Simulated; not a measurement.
# GaH₄+ (singlet): trial inputs and their diagnosis at scale of all distances = 1.000

3 inputs are run for GaH₄+ (singlet) as typed; the log has to tell whether the result can be used and what must change.

The runs use an electronic-structure code, Gaussian basis; the settings change from run to run.

13 further runs of the same task are left out: 6 for a known fault of the program, 7 that didn't finish.

## 1. The geometry

The geometry derives from a PBE0/def2-TZVP stationary point (not a proven minimum). All distances are scaled together. No spin-orbit coupling is included. 

5 atoms, charge 1, spin multiplicity 1.

Atoms are counted from 1 here; the program's logs count them from 0.

Bond lengths: Ga1–H2 1.527 Å, Ga1–H4 1.527 Å, H3–H5 0.765 Å. Angles: H2–Ga1–H4 169.3°.

## 2. Try 1

Contents of in.yaml:

```yaml
crystal:
  periodic: [false, false, false]
  atoms:
    - {symbol: Ga, position_ang: [0.000000, 0.000000, -0.055194]}
    - {symbol: H, position_ang: [0.000000, 1.520673, -0.197915]}
    - {symbol: H, position_ang: [0.000000, 0.382522, 2.106890]}
    - {symbol: H, position_ang: [0.000000, -1.520673, -0.197915]}
    - {symbol: H, position_ang: [0.000000, -0.382522, 2.106890]}
basis:
  gaussian: {orbitals: def2-mTZVP}
total_charge: 1
correlation: {active_space: {window: {electrons: 12, orbitals: 14}}}
```

Command:

```
dft run in.yaml --threads 1 --pin off --events-out ev --progress --plain --max-ram 2393MiB
```

Standard output:

```text
Functional definition: HF
  name "HF"
  cite "Fock, Z. Phys. 61, 126 (1930) doi:10.1007/BF01340294"
  parent pbe
  exchange = exact_x
  correlation = 0
477 factors; integrals over basis functions are off by at most 1.5e-3 eV
mean field evaluation 1: about -52388.1189 eV, gradient 9.1e0 eV
mean field evaluation 2: about -52388.1168 eV, gradient 9.1e0 eV
mean field evaluation 4: about -52388.5862 eV, gradient 1.1e0 eV
mean field evaluation 8: about -52388.5870 eV, gradient 9.5e-5 eV
mean field -52388.58699679 eV, -1925.2450618724 hartree, gradient 6.7e-7 eV, S^2 0.000000; 0 other end points of the search recorded, 0 dependent functions left out
reference -52388.58699679 eV, -1925.2450618724 hartree; 17, 17 occupied and 31, 31 virtual orbitals, 477 factors
Error: with vectors over 9018009 determinants and the model space of their search the run needs 3.19 GiB of the host's memory, and 2.33 GiB are given
refused for memory
```

Wall time 0.27 s (1 thread of Arm Neoverse V2, shared host).

What is wrong: The program refused it for memory. The method needs more than --max-ram allows. 

## 3. Try 2

Contents of in.yaml:

```yaml
crystal:
  periodic: [false, false, false]
  atoms:
    - {symbol: Ga, position_ang: [0.000000, 0.000000, -0.055194]}
    - {symbol: H, position_ang: [0.000000, 1.520673, -0.197915]}
    - {symbol: H, position_ang: [0.000000, 0.382522, 2.106890]}
    - {symbol: H, position_ang: [0.000000, -1.520673, -0.197915]}
    - {symbol: H, position_ang: [0.000000, -0.382522, 2.106890]}
basis:
  gaussian: {orbitals: cc-pVDZ}
total_charge: 1
correlation: {method: fic_mrcisd_q, electrons: outside_noble_gas, active_space: {window: {electrons: 2, orbitals: 5}}}
frozen_core: true
```

Same command.

Standard output:

```text
Error: YAML parse error: error: line 13 column 1: unknown field `frozen_core`, expected one of crystal, accuracy, basis, kpoints, hamiltonian, magnetization, projection, total_charge, correlation, batch, efield, external_charges, scf, relax, neb, saddle, md, ramp, phonons, dielectric, real_time, elastic, magnetic_configurations, gw, evaluate, workflow, output, checkpoint, execution
  --> <input>:13:1
   |
11 | total_charge: 1
12 | correlation: {method: fic_mrcisd_q, electrons: outside_noble_gas,…
13 | frozen_core: true
   | ^ unknown field `frozen_core`, expected one of crystal, accuracy, basis, kpoints, hamiltonian, magnetization, projection, total_charge, correlation, batch, efield, external_charges, scf, relax, neb, saddle, md, ramp, phonons, dielectric, real_time, elastic, magnetic_configurations, gw, evaluate, workflow, output, checkpoint, execution
```

It took 0.03 s on 1 thread of Arm Neoverse V2, shared host.

**Diagnosis.** The run was refused. The input holds a key that the program doesn't read here. Cure: remove it or spell it as the reference does.

## 4. Try 3

Contents of in.yaml:

```yaml
crystal:
  periodic: [false, false, false]
  atoms:
    - {symbol: Ga, position_ang: [0.000000, 0.000000, -0.055194]}
    - {symbol: H, position_ang: [0.000000, 1.520673, -0.197915]}
    - {symbol: H, position_ang: [0.000000, 0.382522, 2.106890]}
    - {symbol: H, position_ang: [0.000000, -1.520673, -0.197915]}
    - {symbol: H, position_ang: [0.000000, -0.382522, 2.106890]}
basis:
  gaussian: {orbitals: def2-SVP}
total_charge: 1
correlation: {method: fic_mrcisd_q, electrons: outside_noble_gas, active_space: {window: {electrons: 2, orbitals: 2}, states: [{multiplicity: 1, weights: [1, 1, 1, 1, 1, 1, 1, 1, 1, 1, 1, 1, 1, 1, 1, 1, 1, 1, 1, 1, 1, 1, 1, 1, 1, 1, 1, 1, 1, 1]}]}}
```

The command is unchanged.

Standard output:

```text
Functional definition: HF
  name "HF"
  cite "Fock, Z. Phys. 61, 126 (1930) doi:10.1007/BF01340294"
  parent pbe
  exchange = exact_x
  correlation = 0
882 factors; integrals over basis functions are off by at most 2.2e-7 eV
mean field evaluation 1: about -52381.6260 eV, gradient 8.4e0 eV
mean field evaluation 2: about -52381.6356 eV, gradient 8.5e0 eV
mean field evaluation 4: about -52382.0452 eV, gradient 8.6e-1 eV
mean field evaluation 8: about -52382.0456 eV, gradient 1.2e-4 eV
mean field -52382.04562751 eV, -1925.0046709853 hartree, gradient 8.4e-7 eV, S^2 0.000000; 0 other end points of the search recorded, 0 dependent functions left out
reference -52382.04562751 eV, -1925.0046709853 hartree; 17, 17 occupied and 35, 35 virtual orbitals, 882 factors
Error: 30 states are sought, and the space of determinants holds 3 states of this symmetry and spin
```

It took 0.45 s on 1 thread of Arm Neoverse V2, shared host.

What is wrong: The run stopped with an error. The list of states asked for (weights, spin or count) can't be met. To mend it, mend what the message names.

## 5. Summary

```csv
try,level,ended,cause,time
1,"CASSCF(12,14)/def2-mTZVP",out of memory,the method needs more than --max-ram allows,0.27 s
2,"MRCISD+Q(2,5)/cc-pVDZ",refused,the input holds a key that the program doesn't read here,0.03 s
3,"MRCISD+Q(2,2)/def2-SVP",stopped by an error,"the list of states asked for (weights, spin or count) can't be met",0.45 s
```

1 out of memory, 1 refused, 1 stopped by an error.
